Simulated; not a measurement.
# BN: a point defect seen from the nuclei (Bi on a B site), part 3 of 4

Wanted: the field gradients around Bi on a B site in BN, cell charge 0, before and after the neighbours move. The cell is a supercell built from an entry of the Crystallography Open Database (COD) (the entry's cell lengths or inner coordinates differ somewhat from later room-temperature determinations). Planned: a single point, then a relaxation, then a check of xc with symmetry, then r2SCAN.

DFT, PBE, plane-wave PAW, default files, scalar-relativistic, as far as a step names no other. The steps go on from the part before.

### Step 4. Trying other settings (hamiltonian.xc = r2scan, crystal.symmetry = detect: false)

The COD entry's cell or inner coordinates are ideal or old and differ from later refinements, so a difference from it is no clean test against experiment.

File input.yaml:

```yaml
crystal:
  lattice:
    - [7.49472, 0.0, 0.0]
    - [-3.74736, 6.4906179144, 0.0]
    - [0.0, 0.0, 6.6357]
  atoms:
    - { symbol: Bi, position: [0.1111111111, 0.2222222222, 0.25] }
    - { symbol: B, position: [0.1111111111, 0.5555555556, 0.25] }
    - { symbol: B, position: [0.1111111111, 0.8888888889, 0.25] }
    - { symbol: B, position: [0.4444444444, 0.2222222222, 0.25] }
    - { symbol: B, position: [0.4444444444, 0.5555555556, 0.25] }
    - { symbol: B, position: [0.4444444444, 0.8888888889, 0.25] }
    - { symbol: B, position: [0.7777777778, 0.2222222222, 0.25] }
    - { symbol: B, position: [0.7777777778, 0.5555555556, 0.25] }
    - { symbol: B, position: [0.7777777778, 0.8888888889, 0.25] }
    - { symbol: B, position: [0.2222222222, 0.1111111111, 0.75] }
    - { symbol: B, position: [0.2222222222, 0.4444444444, 0.75] }
    - { symbol: B, position: [0.2222222222, 0.7777777778, 0.75] }
    - { symbol: B, position: [0.5555555556, 0.1111111111, 0.75] }
    - { symbol: B, position: [0.5555555556, 0.4444444444, 0.75] }
    - { symbol: B, position: [0.5555555556, 0.7777777778, 0.75] }
    - { symbol: B, position: [0.8888888889, 0.1111111111, 0.75] }
    - { symbol: B, position: [0.8888888889, 0.4444444444, 0.75] }
    - { symbol: B, position: [0.8888888889, 0.7777777778, 0.75] }
    - { symbol: "N", position: [0.1111111111, 0.2222222222, 0.75] }
    - { symbol: "N", position: [0.1111111111, 0.5555555556, 0.75] }
    - { symbol: "N", position: [0.1111111111, 0.8888888889, 0.75] }
    - { symbol: "N", position: [0.4444444444, 0.2222222222, 0.75] }
    - { symbol: "N", position: [0.4444444444, 0.5555555556, 0.75] }
    - { symbol: "N", position: [0.4444444444, 0.8888888889, 0.75] }
    - { symbol: "N", position: [0.7777777778, 0.2222222222, 0.75] }
    - { symbol: "N", position: [0.7777777778, 0.5555555556, 0.75] }
    - { symbol: "N", position: [0.7777777778, 0.8888888889, 0.75] }
    - { symbol: "N", position: [0.2222222222, 0.1111111111, 0.25] }
    - { symbol: "N", position: [0.2222222222, 0.4444444444, 0.25] }
    - { symbol: "N", position: [0.2222222222, 0.7777777778, 0.25] }
    - { symbol: "N", position: [0.5555555556, 0.1111111111, 0.25] }
    - { symbol: "N", position: [0.5555555556, 0.4444444444, 0.25] }
    - { symbol: "N", position: [0.5555555556, 0.7777777778, 0.25] }
    - { symbol: "N", position: [0.8888888889, 0.1111111111, 0.25] }
    - { symbol: "N", position: [0.8888888889, 0.4444444444, 0.25] }
    - { symbol: "N", position: [0.8888888889, 0.7777777778, 0.25] }
  symmetry: { detect: false }
kpoints:
  mp_grid: { grid: [3, 3, 3] }
scf:
  occupations: { method: fermi_dirac, width: 0.01 }
hamiltonian:
  xc: r2scan
  pseudopotentials: { kind: paw }
output:
  forces: true
  stress: true
  populations: true
  efg:
    quadrupole_moments_barn: { Bi: -0.516, B: 0.04059, "N": 0.02044 }
    contact_densities: true
```

Started as:

```bash
> dft run input.yaml --threads 1 --pin off --max-ram 3072MiB --backend cpu --events-out ev --progress --plain --runs-dir out
```

Output:

```text
Warning: RAYON_NUM_THREADS=1 ignored (pool sized by the plan → 1); use --threads N
Bi: output.efg is read without spin–orbit coupling, which moves field gradients at and beside such atoms by some per cent and up to a factor of two; PAW files take it under magnetization.noncollinear and magnetization.spin_orbit
Engine: dft, aarch64-unknown-linux-gnu
Pseudopotentials: kind: paw
Pseudopotential: Bi, paw, valence charge 15, recommended cutoff 500 eV (meta_gga), Bi.paw
Pseudopotential: B, paw, valence charge 3, recommended cutoff 500 eV (meta_gga), B.paw
Pseudopotential: N, paw, valence charge 5, recommended cutoff 500 eV (meta_gga), N.paw
Functional definition: r2SCAN
  parameter k0 = 0.174
  parameter k1 = 0.065
  parameter a1 = 4.9479
  exchange = r2scan_x(k0 = k0, k1 = k1, a1 = a1)
  correlation = r2scan_c
Crystal: 36 atoms, lattice volume = 322.796 Å³
Basis set: ecut = 500 eV, 8203 PW (Γ), exchange–correlation on 240×240×200 points (64 copies of the dense FFT grid, shifted against one another)
Bands: 114, of which v1, the nominal top of the filled ones, is band 78 counted from 1 (77 counted from 0)
Symmetry: 1 space group operations
k-points: 14 of 27 (time reversal used)
Non-local potential: Bi, projectors of the file, l = 0: 2, l = 1: 2, l = 2: 2, l = 3: 2
Non-local potential: B, projectors of the file, l = 0: 2, l = 1: 2, l = 2: 1
Non-local potential: N, projectors of the file, l = 0: 2, l = 1: 2, l = 2: 1
PAW form: soft (Blöchl's): semilocal exchange-correlation on the pseudo side does not see the compensation charge
PAW frozen core: Bi, regenerated for the run's functional (the file was generated under x = pbe(κ = 0.804, μ = 0.2195149727645171), c = pbe(β = 0.06672455060314922))
PAW frozen core: B, regenerated for the run's functional (the file was generated under x = pbe(κ = 0.804, μ = 0.2195149727645171), c = pbe(β = 0.06672455060314922))
PAW frozen core: N, regenerated for the run's functional (the file was generated under x = pbe(κ = 0.804, μ = 0.2195149727645171), c = pbe(β = 0.06672455060314922))
PAW one-centre angular grid: Bi, 590 points (default); XC on 160 Gauss nodes
PAW one-centre angular grid: B, 302 points (default); XC on 160 Gauss nodes
PAW one-centre angular grid: N, 302 points (default); XC on 160 Gauss nodes
Initial density: superposition of atomic densities (neutral atoms: chi_scale 0, normalization atom), corrected by the library's trained network
Initial wavefunctions: pseudopotential atomic-orbital guess
Functional: x = r2scan, c = r2scan; τ floored in thin density (d = 2e-4 eV/Å³)
SCF iter   1: F=—  HF=-22000.043533 eV  |F-HF|=—  |Δ(HF+E_count)|=         —  Δρ=1.65e-2  dr2=2.06e0  dr2_τ=7.57e0  ethr=1.77e-3  ⟨swp⟩=8.4  Hψ=9562  notcnv=0  defer=234
preconditioner: auto → LDOS  [insulator: Δε(μ)=0.127 eV  Ē_g=16.532 eV  σ=0.010 eV  W_gap=0.50  n_scr=70 (ndim 8)  ℏωp=24.8 eV  f_vac=0.019  D(μ)=3.73/eV (n_scr^D=20)  ε∞_Penn≈3.3  β→1.0]
SCF iter   2: F=—  HF=-22000.872038 eV  |F-HF|=—  |Δ(HF+E_count)|=   8.29e-1  Δρ=1.20e-2  dr2=6.56e-1  dr2_τ=8.66e-2  ethr=1.32e-3  ⟨swp⟩=3.0  Hψ=3042  notcnv=0  defer=409
SCF iter   3: F=—  HF=-22000.792201 eV  |F-HF|=—  |Δ(HF+E_count)|=   7.98e-2  Δρ=5.32e-3  dr2=2.48e-1  dr2_τ=4.42e-3  ethr=4.21e-4  ⟨swp⟩=3.0  Hψ=2663  notcnv=0  defer=385
SCF iter   4: F=—  HF=-22000.770987 eV  |F-HF|=—  |Δ(HF+E_count)|=   2.12e-2  Δρ=3.74e-3  dr2=1.02e-1  dr2_τ=2.06e-3  ethr=1.59e-4  ⟨swp⟩=2.9  Hψ=1901  notcnv=0  defer=376
SCF iter   5: F=—  HF=-22000.760516 eV  |F-HF|=—  |Δ(HF+E_count)|=   1.05e-2  Δρ=2.17e-3  dr2=3.43e-2  dr2_τ=4.47e-4  ethr=6.53e-5  ⟨swp⟩=2.6  Hψ=2115  notcnv=0  defer=376
SCF iter   6: F=—  HF=-22000.759301 eV  |F-HF|=—  |Δ(HF+E_count)|=   1.21e-3  Δρ=1.16e-3  dr2=9.17e-3  dr2_τ=1.31e-4  ethr=2.20e-5  ⟨swp⟩=2.0  Hψ=1798  notcnv=0  defer=382
SCF iter   7: F=—  HF=-22000.758709 eV  |F-HF|=—  |Δ(HF+E_count)|=   5.92e-4  Δρ=5.72e-4  dr2=2.23e-3  dr2_τ=8.70e-5  ethr=5.88e-6  ⟨swp⟩=2.0  Hψ=2622  notcnv=0  defer=382
SCF iter   8: F=—  HF=-22000.758457 eV  |F-HF|=—  |Δ(HF+E_count)|=   2.53e-4  Δρ=4.25e-4  dr2=1.46e-3  dr2_τ=2.86e-5  ethr=1.43e-6  ⟨swp⟩=2.0  Hψ=2378  notcnv=0  defer=382
SCF iter   9: F=—  HF=-22000.758358 eV  |F-HF|=—  |Δ(HF+E_count)|=   9.88e-5  Δρ=1.92e-4  dr2=2.49e-4  dr2_τ=5.62e-6  ethr=9.39e-7  ⟨swp⟩=2.0  Hψ=1293  notcnv=0  defer=382
SCF iter  10: F=—  HF=-22000.758383 eV  |F-HF|=—  |Δ(HF+E_count)|=   2.49e-5  Δρ=1.25e-4  dr2=1.20e-4  dr2_τ=3.11e-6  ethr=1.60e-7  ⟨swp⟩=2.0  Hψ=2235  notcnv=0  defer=382
SCF iter  11: F=—  HF=-22000.758375 eV  |F-HF|=—  |Δ(HF+E_count)|=   7.26e-6  Δρ=6.97e-5  dr2=4.79e-5  dr2_τ=9.05e-7  ethr=7.69e-8  ⟨swp⟩=2.0  Hψ=1714  notcnv=0  defer=382
SCF iter  12: F=—  HF=-22000.758365 eV  |F-HF|=—  |Δ(HF+E_count)|=   1.08e-5  Δρ=3.21e-5  dr2=4.86e-6  dr2_τ=1.83e-7  ethr=3.07e-8  ⟨swp⟩=2.3  Hψ=2021  notcnv=0  defer=382
SCF iter  13: F=—  HF=-22000.758364 eV  |F-HF|=—  |Δ(HF+E_count)|=   1.89e-7  Δρ=2.36e-5  dr2=2.79e-6  dr2_τ=6.11e-8  ethr=3.12e-9  ⟨swp⟩=2.0  Hψ=2212  notcnv=0  defer=382
SCF iter  14: F=—  HF=-22000.758364 eV  |F-HF|=—  |Δ(HF+E_count)|=   1.28e-7  Δρ=1.46e-5  dr2=1.06e-6  dr2_τ=2.76e-8  ethr=1.79e-9  ⟨swp⟩=2.0  Hψ=1863  notcnv=0  defer=382
SCF iter  15: F=—  HF=-22000.758364 eV  |F-HF|=—  |Δ(HF+E_count)|=   4.13e-8  Δρ=7.84e-6  dr2=3.10e-7  dr2_τ=9.76e-9  ethr=6.80e-10  ⟨swp⟩=2.0  Hψ=2105  notcnv=0  defer=382
SCF iter  16: F=-22000.758364 eV  HF=-22000.758364 eV  |F-HF|=4.49e-8  |Δ(HF+E_count)|=   2.91e-8  Δρ=3.87e-6  dr2=8.59e-8  dr2_τ=2.18e-9  ethr=6.41e-11  ⟨swp⟩=19.2  Hψ=13023  notcnv=0
SCF 1 converged in 16 iterations: F = -22000.758364 eV  dr2 = 8.59e-8
SCF converged after 16 iterations
Free energy (F): -22000.758364 eV
Harris-Foulkes:  -22000.758364 eV  (|F-HF|=4.49e-8)
Internal energy: -22000.749689 eV  (E = F + TS)
E sigma→0 (E₀):  -22000.754027 eV
Entropy (-TS):   -0.008675 eV (-0.241 meV/atom)
Fermi energy:    10.615634 eV
--- Per-component energies (eV) ---
[... 16 lines left out ...]
--- Forces (eV/Å), atoms counted from 1 ---
  atom   1  Bi     0.00000052    -0.00000429    -0.00000668
  atom   2  B     -0.38117176     2.42024855    -0.00000101
  atom   3  B      1.90542009    -1.54024452    -0.00000104
  atom   4  B      2.28659421    -0.88003863    -0.00000102
  atom   5  B      0.38117211     2.42024841    -0.00000103
  atom   6  B     -0.00000051    -0.00001985    -0.00000026
  atom   7  B     -2.28659476    -0.88003855    -0.00000107
  atom   8  B     -0.00000058    -0.00001404    -0.00000385
  atom   9  B     -1.90541991    -1.54024448    -0.00000105
  atom  10  B      0.39405309    -0.22749794     0.00000098
  atom  11  B     -0.00000057     0.45503679     0.00000101
  atom  12  B      0.11959383     0.06906640     0.00000137
  atom  13  B      0.00000026    -0.13808448     0.00000133
  atom  14  B      0.12243520     0.07071221     0.00000281
  atom  15  B     -0.11959420     0.06906653     0.00000136
  atom  16  B     -0.39405345    -0.22749712     0.00000098
  atom  17  B     -0.12243473     0.07071217     0.00000279
  atom  18  B      0.00000063    -0.14135748     0.00000283
  atom  19  N     -0.00000023    -0.00001822    -0.00000613
  atom  20  N      0.06153168    -0.12602693     0.00000192
  atom  21  N     -0.07836127     0.11627647     0.00000201
  atom  22  N     -0.13989420     0.00969796     0.00000177
  atom  23  N     -0.06153212    -0.12602612     0.00000187
  atom  24  N      0.00000013    -0.00001842     0.00000097
  atom  25  N      0.13989460     0.00969871     0.00000179
  atom  26  N      0.00000130    -0.00001757     0.00000345
  atom  27  N      0.07836110     0.11627658     0.00000197
  atom  28  N     51.57923280   -29.77927099     0.00000392
  atom  29  N     -0.00000139    59.55856494     0.00000390
  atom  30  N     -0.19478375    -0.11244497    -0.00000087
  atom  31  N     -0.00000103     0.22493504    -0.00000080
  atom  32  N     -0.87296032    -0.50399219    -0.00000186
  atom  33  N      0.19478325    -0.11244509    -0.00000088
  atom  34  N    -51.57923066   -29.77927052     0.00000397
  atom  35  N      0.87296134    -0.50399123    -0.00000192
  atom  36  N      0.00000046     1.00802235    -0.00000192
  max |Σ_I F_I| component: 1.16e-5 eV/Å
--- Stress (GPa, compression-positive) ---
       72.212567       0.000001       0.000000
        0.000001      72.212705       0.000000
        0.000000       0.000000       0.574987
  P = ⅓ Tr σ = 48.3334 GPa (483.334 kbar)
--- PAW observables at the nuclei: V_zz in 10²¹ V/m², potentials from the cell's mean, atoms counted from 1 ---
  atom   1  Bi V_zz =  +229.301102   η = 0.0000   by run symmetry: not_imposed   C_q = -2860.9496 MHz
            electrostatic potential = -17827.029475 V   contact ρ = 17898160.844764 e/Å³
  atom   2  B  V_zz =    +2.094898   η = 0.2485   by run symmetry: not_imposed   C_q = +2.0561 MHz
            electrostatic potential = -323.254976 V   contact ρ = 485.140522 e/Å³
  atom   3  B  V_zz =    +2.094899   η = 0.2485   by run symmetry: not_imposed   C_q = +2.0561 MHz
            electrostatic potential = -323.254975 V   contact ρ = 485.140519 e/Å³
  atom   4  B  V_zz =    +2.094899   η = 0.2485   by run symmetry: not_imposed   C_q = +2.0561 MHz
            electrostatic potential = -323.254973 V   contact ρ = 485.140521 e/Å³
  atom   5  B  V_zz =    +2.094899   η = 0.2485   by run symmetry: not_imposed   C_q = +2.0561 MHz
            electrostatic potential = -323.254972 V   contact ρ = 485.140522 e/Å³
  atom   6  B  V_zz =    +2.808277   η = 0.0000   by run symmetry: not_imposed   C_q = +2.7562 MHz
            electrostatic potential = -323.490627 V   contact ρ = 485.296764 e/Å³
  atom   7  B  V_zz =    +2.094901   η = 0.2485   by run symmetry: not_imposed   C_q = +2.0561 MHz
            electrostatic potential = -323.254966 V   contact ρ = 485.140521 e/Å³
  atom   8  B  V_zz =    +1.939942   η = 0.0000   by run symmetry: not_imposed   C_q = +1.9040 MHz
            electrostatic potential = -323.344261 V   contact ρ = 485.009764 e/Å³
  atom   9  B  V_zz =    +2.094900   η = 0.2485   by run symmetry: not_imposed   C_q = +2.0561 MHz
            electrostatic potential = -323.254969 V   contact ρ = 485.140519 e/Å³
  atom  10  B  V_zz =    +2.678642   η = 0.0502   by run symmetry: not_imposed   C_q = +2.6290 MHz
            electrostatic potential = -323.592308 V   contact ρ = 485.284306 e/Å³
  atom  11  B  V_zz =    +2.678643   η = 0.0502   by run symmetry: not_imposed   C_q = +2.6290 MHz
            electrostatic potential = -323.592306 V   contact ρ = 485.284304 e/Å³
  atom  12  B  V_zz =    +2.735737   η = 0.0148   by run symmetry: not_imposed   C_q = +2.6850 MHz
            electrostatic potential = -323.703750 V   contact ρ = 485.289558 e/Å³
  atom  13  B  V_zz =    +2.735736   η = 0.0148   by run symmetry: not_imposed   C_q = +2.6850 MHz
            electrostatic potential = -323.703745 V   contact ρ = 485.289561 e/Å³
  atom  14  B  V_zz =    +2.738063   η = 0.0131   by run symmetry: not_imposed   C_q = +2.6873 MHz
            electrostatic potential = -323.706628 V   contact ρ = 485.294175 e/Å³
  atom  15  B  V_zz =    +2.735737   η = 0.0148   by run symmetry: not_imposed   C_q = +2.6850 MHz
            electrostatic potential = -323.703749 V   contact ρ = 485.289558 e/Å³
  atom  16  B  V_zz =    +2.678642   η = 0.0502   by run symmetry: not_imposed   C_q = +2.6290 MHz
            electrostatic potential = -323.592307 V   contact ρ = 485.284306 e/Å³
  atom  17  B  V_zz =    +2.738063   η = 0.0131   by run symmetry: not_imposed   C_q = +2.6873 MHz
            electrostatic potential = -323.706631 V   contact ρ = 485.294175 e/Å³
  atom  18  B  V_zz =    +2.738064   η = 0.0131   by run symmetry: not_imposed   C_q = +2.6873 MHz
            electrostatic potential = -323.706631 V   contact ρ = 485.294174 e/Å³
  atom  19  N  V_zz =    +0.980949   η = 0.0000   by run symmetry: not_imposed   C_q = +0.4848 MHz
            electrostatic potential = -513.507350 V   contact ρ = 1408.474295 e/Å³
  atom  20  N  V_zz =    -0.098789   η = 0.4882   by run symmetry: not_imposed   C_q = -0.0488 MHz
            electrostatic potential = -513.818483 V   contact ρ = 1407.881039 e/Å³
  atom  21  N  V_zz =    -0.098784   η = 0.4882   by run symmetry: not_imposed   C_q = -0.0488 MHz
            electrostatic potential = -513.818490 V   contact ρ = 1407.881040 e/Å³
  atom  22  N  V_zz =    -0.098799   η = 0.4879   by run symmetry: not_imposed   C_q = -0.0488 MHz
            electrostatic potential = -513.818407 V   contact ρ = 1407.881025 e/Å³
  atom  23  N  V_zz =    -0.098790   η = 0.4882   by run symmetry: not_imposed   C_q = -0.0488 MHz
            electrostatic potential = -513.818473 V   contact ρ = 1407.881038 e/Å³
  atom  24  N  V_zz =    -0.091990   η = 0.0001   by run symmetry: not_imposed   C_q = -0.0455 MHz
            electrostatic potential = -513.922865 V   contact ρ = 1407.843116 e/Å³
  atom  25  N  V_zz =    -0.098798   η = 0.4880   by run symmetry: not_imposed   C_q = -0.0488 MHz
            electrostatic potential = -513.818411 V   contact ρ = 1407.881026 e/Å³
  atom  26  N  V_zz =    -0.111298   η = 0.0001   by run symmetry: not_imposed   C_q = -0.0550 MHz
            electrostatic potential = -513.915937 V   contact ρ = 1407.845837 e/Å³
  atom  27  N  V_zz =    -0.098784   η = 0.4882   by run symmetry: not_imposed   C_q = -0.0488 MHz
            electrostatic potential = -513.818481 V   contact ρ = 1407.881039 e/Å³
  atom  28  N  V_zz =    -2.669852   η = 0.0696   by run symmetry: not_imposed   C_q = -1.3195 MHz
            electrostatic potential = -513.346948 V   contact ρ = 1408.356641 e/Å³
  atom  29  N  V_zz =    -2.669855   η = 0.0696   by run symmetry: not_imposed   C_q = -1.3195 MHz
            electrostatic potential = -513.346948 V   contact ρ = 1408.356642 e/Å³
  atom  30  N  V_zz =    +0.154821   η = 0.7564   by run symmetry: not_imposed   C_q = +0.0765 MHz
            electrostatic potential = -513.669885 V   contact ρ = 1407.864819 e/Å³
  atom  31  N  V_zz =    +0.154825   η = 0.7563   by run symmetry: not_imposed   C_q = +0.0765 MHz
            electrostatic potential = -513.669871 V   contact ρ = 1407.864818 e/Å³
  atom  32  N  V_zz =    +0.624706   η = 0.3962   by run symmetry: not_imposed   C_q = +0.3088 MHz
            electrostatic potential = -513.259786 V   contact ρ = 1407.780882 e/Å³
  atom  33  N  V_zz =    +0.154820   η = 0.7564   by run symmetry: not_imposed   C_q = +0.0765 MHz
            electrostatic potential = -513.669876 V   contact ρ = 1407.864818 e/Å³
  atom  34  N  V_zz =    -2.669852   η = 0.0696   by run symmetry: not_imposed   C_q = -1.3195 MHz
            electrostatic potential = -513.346945 V   contact ρ = 1408.356641 e/Å³
  atom  35  N  V_zz =    +0.624706   η = 0.3962   by run symmetry: not_imposed   C_q = +0.3088 MHz
            electrostatic potential = -513.259785 V   contact ρ = 1407.780882 e/Å³
  atom  36  N  V_zz =    +0.624702   η = 0.3962   by run symmetry: not_imposed   C_q = +0.3088 MHz
            electrostatic potential = -513.259789 V   contact ρ = 1407.780882 e/Å³
--- Band table (eV; the first three rows and the last of 14) ---
[... 4 lines left out ...]
--- Löwdin populations: 36 sites ---
  site symbol       q [e]
[... 36 lines left out ...]
  spilling = 0.008540 (of n_electrons = 156.000000)
```

It took 4.6 min on 1 thread of Arm Neoverse V1, shared host; peak memory 1.4 GiB.

At the end: no gap over 0.1 eV on the mesh, largest force 59.559 eV/Å, pressure 48.3 GPa.

Beside the values of step 2 (V_zz in 10²¹ V/m²; 9 of 14 rows, with the four largest changes of size):

| site | atoms | V_zz, PBE | V_zz, new settings | η, PBE | η, new settings |
| --- | --- | --- | --- | --- | --- |
| Bi | 1 | 254.1 | 229.3 | 0.00 | 0.00 |
| N28 | 28, 29, 34 | -2.51 | -2.67 | 0.19 | 0.07 |
| B2 | 2, 3, 4, … | 1.86 | 2.09 | 0.29 | 0.25 |
| N32 | 32, 35, 36 | 0.62 | 0.62 | 0.16 | 0.40 |
| N19 | 19 | 1.04 | 0.98 | 0.00 | 0.00 |
| B10 | 10, 11, 16 | 2.49 | 2.68 | 0.06 | 0.05 |
| N30 | 30, 31, 33 | 0.15 | 0.15 | 0.05 | 0.76 |
| N20 | 20, 21, 22, … | -0.12 | -0.099 | 0.02 | 0.49 |
| B6 | 6 | 2.57 | 2.81 | 0.00 | 0.00 |

The sizes of the gradients above 0.15 moved by 6 % in the median, 13 % at the site that moves most (small gradients counted from 0.15; B2, 1.86 to 2.09).

(Continued in part 4 of 4.)
